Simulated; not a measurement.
# Molecular dynamics of Rb3In4Te8, charge -1

The input (input.yaml):

```yaml
crystal:
  lattice:
    - [9.162858, 0.0, 0.0]
    - [0.0, 9.162858, 0.0]
    - [0.0, 0.0, 7.594911]
  atoms:
    - { symbol: Rb, position: [0.01744892, -0.05607807, 0.06906704] }
    - { symbol: In, position: [-0.04003293, 0.4524782, 0.28906345] }
    - { symbol: In, position: [0.52169012, -0.01085555, 0.13533101] }
    - { symbol: Te, position: [0.35200177, 0.18271926, -0.07784916] }
    - { symbol: Te, position: [0.19210616, 0.61996023, 0.0578524] }
    - { symbol: Te, position: [0.3143921, 0.89533658, 0.41011004] }
    - { symbol: Te, position: [0.17035298, 0.30027595, 0.5136142] }
    - { symbol: Rb, position: [0.49248495, 0.46712047, 1.28992624] }
    - { symbol: Rb, position: [0.39080041, 0.62450431, 0.67214405] }
    - { symbol: In, position: [0.53048681, 0.0327359, 0.66438833] }
    - { symbol: In, position: [-0.0002589, 0.49271016, 0.75046694] }
    - { symbol: Te, position: [0.83716453, 0.64611856, 0.52993487] }
    - { symbol: Te, position: [0.70900252, 0.13102358, 0.37361757] }
    - { symbol: Te, position: [0.79333246, 0.38684169, -0.0166242] }
    - { symbol: Te, position: [0.68744214, 0.84354709, -0.16922205] }
total_charge: -1
basis:
  ecutwfc: 420.0
kpoints:
  mp_grid: { grid: [1, 1, 1] }
hamiltonian:
  xc: pbe
scf:
  occupations: { method: fermi_dirac, width: 0.05 }
  lower_state_search: "off"
md:
  timestep: 4.5
  n_steps: 400
  ensemble: nvt_nose_hoover
  temperature: 1950.0
  initial_velocities: maxwell_boltzmann
  seed: 104236
  nose_hoover: { tau: 100.0, chain_length: 3 }
```

Launched with:

```bash
$ dft run input.yaml --threads 2 --pin off --max-ram 5120MiB --backend cpu --events-out ev --progress --plain --runs-dir out
```

It goes on from the last frame of an earlier run, with new velocities.

Output, in part (step lines):

```
md step     0: t =     0.00 fs  T =  1950.0 K  F+E_penalty+E_count = -88034.12966475 eV  E_kin = 3.528798 eV  conserved = -88030.60086678 eV  (10 SCF iters)
md step     1: t =     4.50 fs  T =  1977.1 K  F+E_penalty+E_count = -88034.17935367 eV  E_kin = 3.577827 eV  conserved = -88030.60150196 eV  (8 SCF iters)
md step     2: t =     9.00 fs  T =  1987.7 K  F+E_penalty+E_count = -88034.19915221 eV  E_kin = 3.597027 eV  conserved = -88030.60188735 eV  (9 SCF iters)
md step     3: t =    13.50 fs  T =  1978.2 K  F+E_penalty+E_count = -88034.18265867 eV  E_kin = 3.579880 eV  conserved = -88030.60206515 eV  (8 SCF iters)
md step     4: t =    18.00 fs  T =  1947.1 K  F+E_penalty+E_count = -88034.12700858 eV  E_kin = 3.523561 eV  conserved = -88030.60207165 eV  (8 SCF iters)
md step     5: t =    22.50 fs  T =  1894.6 K  F+E_penalty+E_count = -88034.03246663 eV  E_kin = 3.428582 eV  conserved = -88030.60189398 eV  (4 SCF iters)
md step     6: t =    27.00 fs  T =  1823.0 K  F+E_penalty+E_count = -88033.90263096 eV  E_kin = 3.298973 eV  conserved = -88030.60146906 eV  (4 SCF iters)
md step     7: t =    31.50 fs  T =  1736.8 K  F+E_penalty+E_count = -88033.74527306 eV  E_kin = 3.143036 eV  conserved = -88030.60071999 eV  (4 SCF iters)
[... lines left out ...]
md step   399: t =  1795.50 fs  T =  2217.3 K  F+E_penalty+E_count = -88032.26155722 eV  E_kin = 4.012592 eV  conserved = -88030.59817088 eV  (4 SCF iters)
md step   400: t =  1800.00 fs  T =  2220.5 K  F+E_penalty+E_count = -88032.25364870 eV  E_kin = 4.018254 eV  conserved = -88030.59808586 eV  (9 SCF iters)
```

The steps, from the saved trajectory:

```
time (fs)  T (K)  potential energy less start (eV)  conserved less start (meV/atom)
      0.0   1950                             0.000                             0.00
     58.5   1441                             0.970                             0.32
    117.0   2178                             0.129                            -0.02
    175.5   2315                             0.705                             0.14
    234.0   2428                             1.737                             0.30
    292.5   2416                             2.552                             0.27
    351.0   2114                             3.347                             0.38
    409.5   2094                             3.223                             0.38
    468.0   1666                             3.188                             0.23
    526.5   1410                             3.059                             0.26
    585.0   1720                             2.302                             0.23
    643.5   1969                             1.847                             0.13
    702.0   1485                             2.830                             0.28
    760.5   1705                             3.161                             0.23
    819.0   1735                             4.284                             0.35
    877.5   2392                             3.834                             0.22
    936.0   2972                             2.689                             0.22
    994.5   2331                             2.481                             0.22
   1053.0   2077                             1.934                             0.20
   1111.5   1972                             1.457                             0.15
   1170.0   1815                             1.348                             0.08
   1228.5   1442                             1.906                             0.16
   1287.0   2318                             0.679                            -0.12
   1345.5   2688                             0.479                            -0.02
   1404.0   2331                             0.725                             0.16
   1462.5   1291                             1.410                             0.15
   1521.0   1191                             1.270                             0.09
   1579.5   1473                             1.049                             0.06
   1638.0   1743                             1.301                             0.11
   1696.5   1660                             2.186                             0.19
   1755.0   1962                             2.082                             0.10
```

The run went to its last step. The conserved energy stayed within 0.45 meV per atom of its start (net change 0.19 meV per atom), so the integration is sound. A run of 1.8 ps of so small a system gives no equilibrium averages. Limits of this set-up: coarse k mesh, charged cell in a uniform background, uncorrected.

Mean squared displacements from the first frame to the last, about the centre of mass: Rb 8.14 Å², In 0.94 Å², Te 1.07 Å².

Last frame:

```xyz
15
Lattice="9.1629 0.0000 0.0000 0.0000 9.1629 0.0000 0.0000 0.0000 7.5949" Properties=species:S:1:pos:R:3
Rb 0.132 0.328 -0.630
In -0.719 4.805 1.400
In 4.840 -0.182 0.733
Te 3.462 1.437 -0.911
Te 1.138 6.102 0.054
Te 2.939 8.070 2.669
Te 1.393 1.884 3.173
Rb 4.931 5.016 12.303
Rb 3.767 4.152 8.693
In 4.191 1.025 3.948
In 0.094 4.223 5.271
Te 8.209 6.588 3.635
Te 6.369 1.668 2.570
Te 7.537 3.282 -0.457
Te 6.508 6.759 0.629
```

Run time: 14 min on 2 threads of Arm Neoverse V2, on a shared host, peak memory 0.76 GiB.
